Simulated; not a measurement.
# Ge2W: a single-point run

Aim: a sound single-point run of Ge2W. The structure is shown as the input types it.

The COD entry's cell or inner coordinates are ideal or old and differ from later refinements, so a difference from it is no clean test against experiment.

Computed with an electronic-structure code (DFT, PBE, all-electron PAW with datasets made for the crystal, scalar-relativistic, unless a step's input says otherwise).

1 further run of the same task is left out (it didn't finish).

### 1 The system as given

Symmetry: I4/mmm, No. 139, tetragonal system. Conventional cell: a = 3.320 Å, b = 3.320 Å, c = 8.192 Å, α = 90.00°, β = 90.00°, γ = 90.00°. Around Ge (site symmetry 4mm) lie 5 Ge at 2.72 to 2.73 Å and 5 W at 2.72 to 2.73 Å. Around W (site symmetry 4/mmm) lie 10 Ge at 2.72 to 2.73 Å.

Coordinates:

```cif
data_structure
_symmetry_space_group_name_H-M 'I4/mmm'
_symmetry_Int_Tables_number 139
_cell_length_a 3.3200
_cell_length_b 3.3200
_cell_length_c 8.1920
_cell_angle_alpha 90.000
_cell_angle_beta 90.000
_cell_angle_gamma 90.000
_cell_volume 90.30
loop_
_atom_site_label
_atom_site_type_symbol
_atom_site_symmetry_multiplicity
_atom_site_Wyckoff_symbol
_atom_site_fract_x
_atom_site_fract_y
_atom_site_fract_z
_atom_site_occupancy
Ge1 Ge 4 e 0.00000 0.00000 0.33330 1
W1 W 2 a 0.00000 0.00000 0.00000 1
```

### 2 Input and run

Contents of input.yaml:

```yaml
crystal:
  lattice:
    - [-1.66, 1.66, 4.096]
    - [1.66, -1.66, 4.096]
    - [1.66, 1.66, -4.096]
  atoms:
    - { symbol: Ge, position: [0.3333, 0.3333, 0.0] }
    - { symbol: Ge, position: [0.6667, 0.6667, 0.0] }
    - { symbol: W, position: [0.0, 0.0, 0.0] }
kpoints:
  mp_grid: { grid: [12, 12, 15] }
  band_path:
    path:
      - [0.0, 0.0, 0.0]
      - [0.0, 0.0, 0.5]
      - [0.25, 0.25, 0.25]
      - [0.0, 0.5, 0.0]
      - [0.0, 0.0, 0.0]
      - [0.5, 0.5, -0.5]
      - [0.2910616398, 0.7089383602, -0.2910616398]
      - [-0.2910616398, 0.2910616398, 0.2910616398]
      - [0.0, 0.0, 0.0]
    npoints: 8
scf:
  occupations: { method: fermi_dirac, width: 0.03 }
hamiltonian:
  xc: pbe
  pseudopotentials: { kind: all_electron, datasets: crystal }
output:
  forces: true
  stress: true
  eigenvalues: true
  efg: { contact_densities: true }
```

The log of the run:

```text
Warning: crystal.symmetry: narrowed to the stabiliser of the k-point mesh — unitary ops 16 → 4; excluded 12 operations that carry a point of the 12×12×15 mesh (shift [0, 0, 0]) off the mesh (the run samples exactly the mesh kpoints.mp_grid names, as under crystal.symmetry.detect: false, and its converged state has the mesh's symmetry, not the crystal's; ε∞, the Born charges and the force constants of a linear response (`dielectric:` by the response, `phonons.method: dfpt`) are averaged over those of the crystal's operations that the state keeps within a tolerance, where `mesh_tensors`, `unaveraged_element` or `gamma_mean_max_change_ev_ang2` stands beside them; a row that `dielectric.field_direction` solves alone is averaged likewise, with nothing beside; a Γ-centred mesh of equal divisions is mapped onto itself by every operation and keeps the whole group, as does a half-shifted one under kpoints.further_shifts: images)
basis.fft_grid_basis auto: the FFT boxes are laid along the combinations [[1, 0, 1], [0, 1, 1], [0, 0, 1]] of the cell's own vectors, 3.320, 3.320 and 4.721 Å long. The dense box has 24×24×36 points. Along the cell's own vectors, as sized, it would have 36×36×36, 2.25 times as many. Of the 16 symmetry operations that the crystal satisfies within crystal.symmetry.tolerance (time reversal apart; of a slab, those that keep its plane) the dense box along the cell's own vectors carries 16, and the one as laid loses 12 of those. basis.fft_grid_basis: typed keeps the cell's own vectors: state it where this run's energies or levels are differenced outside the engine with another run's, or held beside a run that keeps those vectors.
hamiltonian.pseudopotentials.datasets: crystal makes datasets for this crystal and solves the spheres of its atoms anew in each pass: cutoff 440.0 eV, the density's 1760.0 eV; for an error of 0.50 meV an atom under PBE, 1.5 meV for the cell; an energy difference from a run of another recipe may be off by several times the error for the cell, under r2SCAN by more, where some 0.1 meV an atom stays at smaller errors; Ge in spheres of 1.339 Å, 14 of its electrons in bands; W in spheres of 1.376 Å, 28 of its electrons in bands
W: output.efg is read without spin–orbit coupling, which moves field gradients at and beside such atoms by some per cent and up to a factor of two; PAW files take it under magnetization.noncollinear and magnetization.spin_orbit
Engine: dft
Pseudopotentials: kind: all_electron
Pseudopotential: Ge, paw, valence charge 14, recommended cutoff 440 eV (normal), Koelling and Harmon's equation, gaussian nucleus
Pseudopotential: W, paw, valence charge 28, recommended cutoff 440 eV (normal), Koelling and Harmon's equation, gaussian nucleus
Functional definition: PBE
  parameter kappa = 0.804
  parameter beta = 0.06672455060314922
  exchange = pbe_x(kappa = kappa, mu = beta*pi^2/3)
  correlation = pbe_c(beta = beta)
Error: memory limit exceeded: the `scf loop` phase needs 4.43 GiB against the run's memory maximum of 3.00 GiB; largest carriers: site augmentations 3.41 GiB, ion tables 0.36 GiB, wavefunctions 0.28 GiB, unmodelled-tail allowance 0.28 GiB, plane-wave basis 0.04 GiB; this run sums exchange and correlation above basis.xc_grid: 1 (its plan line states the level, which a resume's fixed deck keeps): xc box scratch, where this phase holds it, is freed by typing basis.xc_grid: 1 where that is served, the dense box, on which forces and the stress change with where the atoms sit on the grid; above 1 it holds sets of fields, each of the dense FFT grid's size, one where xc_sum_sets_ram_shed is told, and more where that grid is small for the threads, which a lower --threads can ease, or where more sets divide its points along the first axis more evenly among the threads; basis.xc_grid: 2 can take less where it holds more than four sets; beside a kernel that the sum folds it holds no such fields, which stand under nonlocal-correlation fold; on files that bring a core charge a lower level frees more under converged xc re-evaluation or converged xc re-evaluation excess, where this phase holds it, and far more under ion tables or, behind the SCF, source scf tables, which hold that charge on the exchange–correlation grid, the cube of the level in points for each point of the dense grid (where the key is left out runs that use forces, runs that use the stress, dielectric runs by a finite field, finite-displacement phonons, runs of phonons.displacement_patterns under a GGA or a meta-GGA, phonons by method: dfpt, dielectric runs by the response, runs on support functions, runs on PAW files under a meta-GGA or a hybrid on one, runs at kind: all_electron or under a hybrid on a GGA, runs under a text's formulas of a gradient, and runs on PAW files that evaluate rPW86 or Becke's exchange or LYP's correlation can take a finer level, which can go by the root key accuracy; a number is taken as typed; a frozen pass over a finer state takes that state's level too); a lower level also moves a phonon response's frequencies, a U that a linear-response series measures and a field's Born charges, by the response (dielectric, § Limitations, in the input reference) or by a finite field; with basis.ecutrho_ratio left out a phonons.method: dfpt run under a GGA can take a denser grid at level 1, and more memory; under checkpoint.post_process_only, output.atomic_orbital_hamiltonian's pass stands at its saved state's level: that level is lowered only in the run that saves the state, and a lower --threads takes less chiefly on a dense grid that is small for the threads; wavefunction blocks cannot be spilled: a run that solves its atoms' spheres anew in each pass reads every wavefunction block at once
with nothing else changed it takes a maximum of at least 4.43 GiB, with nothing to spare, and 4.88 GiB leaves up to a tenth: --max-ram 4.88GiB where that set the maximum, else more of the term that did, and with no share typed, where 4.88 GiB is over 0.88 of the host's memory or its container's limit, a share of 0.88 or more that holds the maximum too (--max-ram-frac F), where one does; The budget is ten elevenths of this run's memory maximum, which was set by `override`, `--max-ram`. Only more of that lifts it, as far as the next of its terms, where there is one: `probe`, the memory found free on the host or within its container's limit (plus what this process already holds); `hard-limit-fraction`, `--max-ram-frac`'s share of the host's memory or its container's limit, at most the whole. Or run on fewer --threads (every phase holds memory for each worker), or reduce the deck (k-points, bands, cutoff, basis.xc_grid; a resume cannot: its deck is fixed); --dry-run prints the memory plan (there is none under scf.eigensolver.kind: dense, nor of a phonons: deck that is refused for the q-mesh of its integrals; under relax.cell it leaves out what runs after the relaxation; the manual's page Python interface lists what else it leaves out, under The engine at run.memory_plan())
```

It took 6.3 s on 1 thread, shared host.

### 3 What went wrong

The program refused the input before any cycle. It says: «memory limit exceeded: the `scf loop` phase needs 4.43 GiB against the run's memory maximum of 3.00 GiB; largest carriers: site augmentations 3.41 GiB, ion tables 0.36 GiB, wavefunctions 0.28 GiB ...»

The job doesn't fit into the memory allowed. It asks for 4.43 GiB, and 3.00 GiB are there.

Remedy: raise the memory limit.

### 4 Summary of results

```
quantity              value
  ending            refused
   cause  not enough memory
```

In words: Nothing from this run should be quoted.
